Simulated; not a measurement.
**2 structures of ZrC: ranking of polymorphs by energy in Python**

Which structure of ZrC is lowest? Wanted for 2 structures of ZrC: a ranking of polymorphs by energy.

The COD entry's cell or inner coordinates are ideal or old and differ from later refinements, so a difference from it is no clean test against experiment.

Program: an electronic-structure code, driven from Python. Level of theory: DFT PBEsol, plane waves, PAW. These are calculated values, not measurements.

## (1) The structure

ZrC Fm-3m: The structure is cubic, space group Fm-3m (No. 225). The conventional cell has a = 4.730 Å, b = 4.730 Å, c = 4.730 Å, α = 90.00°, β = 90.00°, γ = 90.00°. Zr (site symmetry m-3m) is surrounded by 6 C at 2.37 Å. C (site symmetry m-3m) has 6 Zr at 2.37 Å as nearest neighbours.

ZrC P6_3/mmc: Symmetry: P6_3/mmc, No. 194, hexagonal system. Conventional cell: a = 3.391 Å, b = 3.391 Å, c = 5.290 Å, α = 90.00°, β = 90.00°, γ = 120.00°. Zr (site symmetry -6m2) has 6 C at 2.36 Å as nearest neighbours. C (site symmetry -3m) has 6 Zr at 2.36 Å as nearest neighbours.

No structure file is read: the coordinates are typed or built in the script.

## (2) The script

Contents of polymorphs_zrc.py:

```python
# -*- coding: utf-8 -*-
import dft as az
import numpy as np
import spglib

PHASES = {
    "Fm-3m": (
        [(0.0, 2.365, 2.365), (2.365, 0.0, 2.365), (2.365, 2.365, 0.0)],
        [
            ("Zr", (0.5, 0.5, 0.5)),
            ("C", (0.0, 0.0, 0.0)),
        ],
    ),
    "P6_3/mmc": (
        [(3.391476, 0.0, 0.0), (-1.695738, 2.937105, 0.0), (0.0, 0.0, 5.290053)],
        [
            ("Zr", (1 / 3, 2 / 3, 0.25)),
            ("Zr", (2 / 3, 1 / 3, 0.75)),
            ("C", (0.0, 0.0, 0.0)),
            ("C", (0.0, 0.0, 0.5)),
        ],
    ),
}


def build(vectors, sites):
    crystal = az.Crystal(lattice=az.Lattice.of(vectors))
    for symbol, position in sites:
        crystal = crystal.atom(symbol, position)
    return crystal


def ground_state(name, crystal):
    calc = (
        crystal.calculation()
        .basis(510)
        .functional(az.Functional.PBESOL)
        .kpoints(spacing=0.3)
        .occupations("fermi_dirac", width=0.1)
        .stress()
        .band_table()
    )
    return calc.run(threads=1)


def pressure_gpa(outcome):
    return float(np.trace(outcome.report["stress_gpa"]) / 3)


def space_group(outcome):
    sites = outcome.report["lattice"]["sites"]
    kinds = sorted({site["symbol"] for site in sites})
    cell = (outcome.lattice.cell_ang, [site["position_frac"] for site in sites], [kinds.index(site["symbol"]) for site in sites])
    return spglib.get_spacegroup(cell, symprec=0.01)

phases = {name: build(*cell) for name, cell in PHASES.items()}

done = {}
for name, crystal in phases.items():
    done[name] = ground_state(name, crystal)
    print(f"{name}: {done[name].report['energy_sigma0_ev']:.4f} eV, {len(done[name].lattice.sites)} atoms")

energy = {name: o.report["energy_sigma0_ev"] / len(o.lattice.sites) for name, o in done.items()}
lowest = min(energy.values())
rows = [(name, len(o.lattice.sites), 1000 * (energy[name] - lowest), pressure_gpa(o), space_group(o)) for name, o in done.items()]
rows.sort(key=lambda row: row[2])
print("     phase       atoms  dE (meV/atom)     P (GPa)  space group")
for row in rows:
    print(f"{str(row[0]):>10}  {row[1]:10d}  {row[2]:13.1f}  {row[3]:10.2f}  {str(row[4]):>11}")
print("order:", " < ".join(row[0] for row in rows))
```

## (3) The input behind the calls

The package turns the script's settings into the engine's input (first run):

```yaml
crystal:
  lattice:
    - [0.0, 2.365, 2.365]
    - [2.365, 0.0, 2.365]
    - [2.365, 2.365, 0.0]
  atoms:
    - { symbol: Zr, position: [0.5, 0.5, 0.5] }
    - { symbol: C, position: [0.0, 0.0, 0.0] }
basis:
  ecutwfc: 510.0
kpoints:
  mp_grid:
    kspacing: 0.3
hamiltonian:
  xc: pbesol
scf:
  occupations:
    method: fermi_dirac
    width: 0.1
output:
  stress: true
  eigenvalues: true
```

## (4) Running it

Started as:

```bash
python polymorphs_zrc.py
```

Standard output:

```text
Fm-3m: -4377.1456 eV, 2 atoms
P6_3/mmc: -8753.6578 eV, 4 atoms
     phase       atoms  dE (meV/atom)     P (GPa)  space group
     Fm-3m           2            0.0       -8.48  Fm-3m (225)
  P6_3/mmc           4          158.3       -7.79  P6_3/mmc (194)
order: Fm-3m < P6_3/mmc
```

Wall time 3.2 s (1 thread of Arm Neoverse V2, shared host); peak memory 0.4 GiB.

## (5) What changed from run to run

The engine's inputs for the other runs:

Run 2, against run 1:

```diff
@@ -3,3 +3,3 @@
-    - [0.0, 2.365, 2.365]
-    - [2.365, 0.0, 2.365]
-    - [2.365, 2.365, 0.0]
+    - [3.391476, 0.0, 0.0]
+    - [-1.695738, 2.937105, 0.0]
+    - [0.0, 0.0, 5.290053]
@@ -7 +7,2 @@
-    - { symbol: Zr, position: [0.5, 0.5, 0.5] }
+    - { symbol: Zr, position: [0.3333333333333333, 0.6666666666666666, 0.25] }
+    - { symbol: Zr, position: [0.6666666666666666, 0.3333333333333333, 0.75] }
@@ -8,0 +10 @@
+    - { symbol: C, position: [0.0, 0.0, 0.5] }
```

## (6) What each run gave

From the records of these 2 runs:

```csv
run,system,space group,energy from run 1 (meV/atom),pressure (GPa),SCF cycles,CPU time (s)
1,ZrC (2 atoms),Fm-3m,0.00,-8.48,6,0.81
2,ZrC (4 atoms),P6_3/mmc,158.35,-7.79,6,1.8
```

Energies are extrapolated to zero smearing width, as in the script. 

## (7) Results

| quantity | value |
| --- | --- |
| runs compared | 2 |
| lowest | run 1 (ZrC (2 atoms)) |
| next above it by | 158.3 meV/atom |

By space group at the end of each run: Fm-3m (+0 meV an atom, 13.2 Å³) and P6_3/mmc (+158 meV an atom, 13.2 Å³). Of the deposited cell: the entry's cell lengths or inner coordinates differ somewhat from later room-temperature determinations. The ranking holds among these structures alone, at zero temperature; the ground state may be another structure. Differences under about 40 meV an atom lie within the error of mesh and functional.
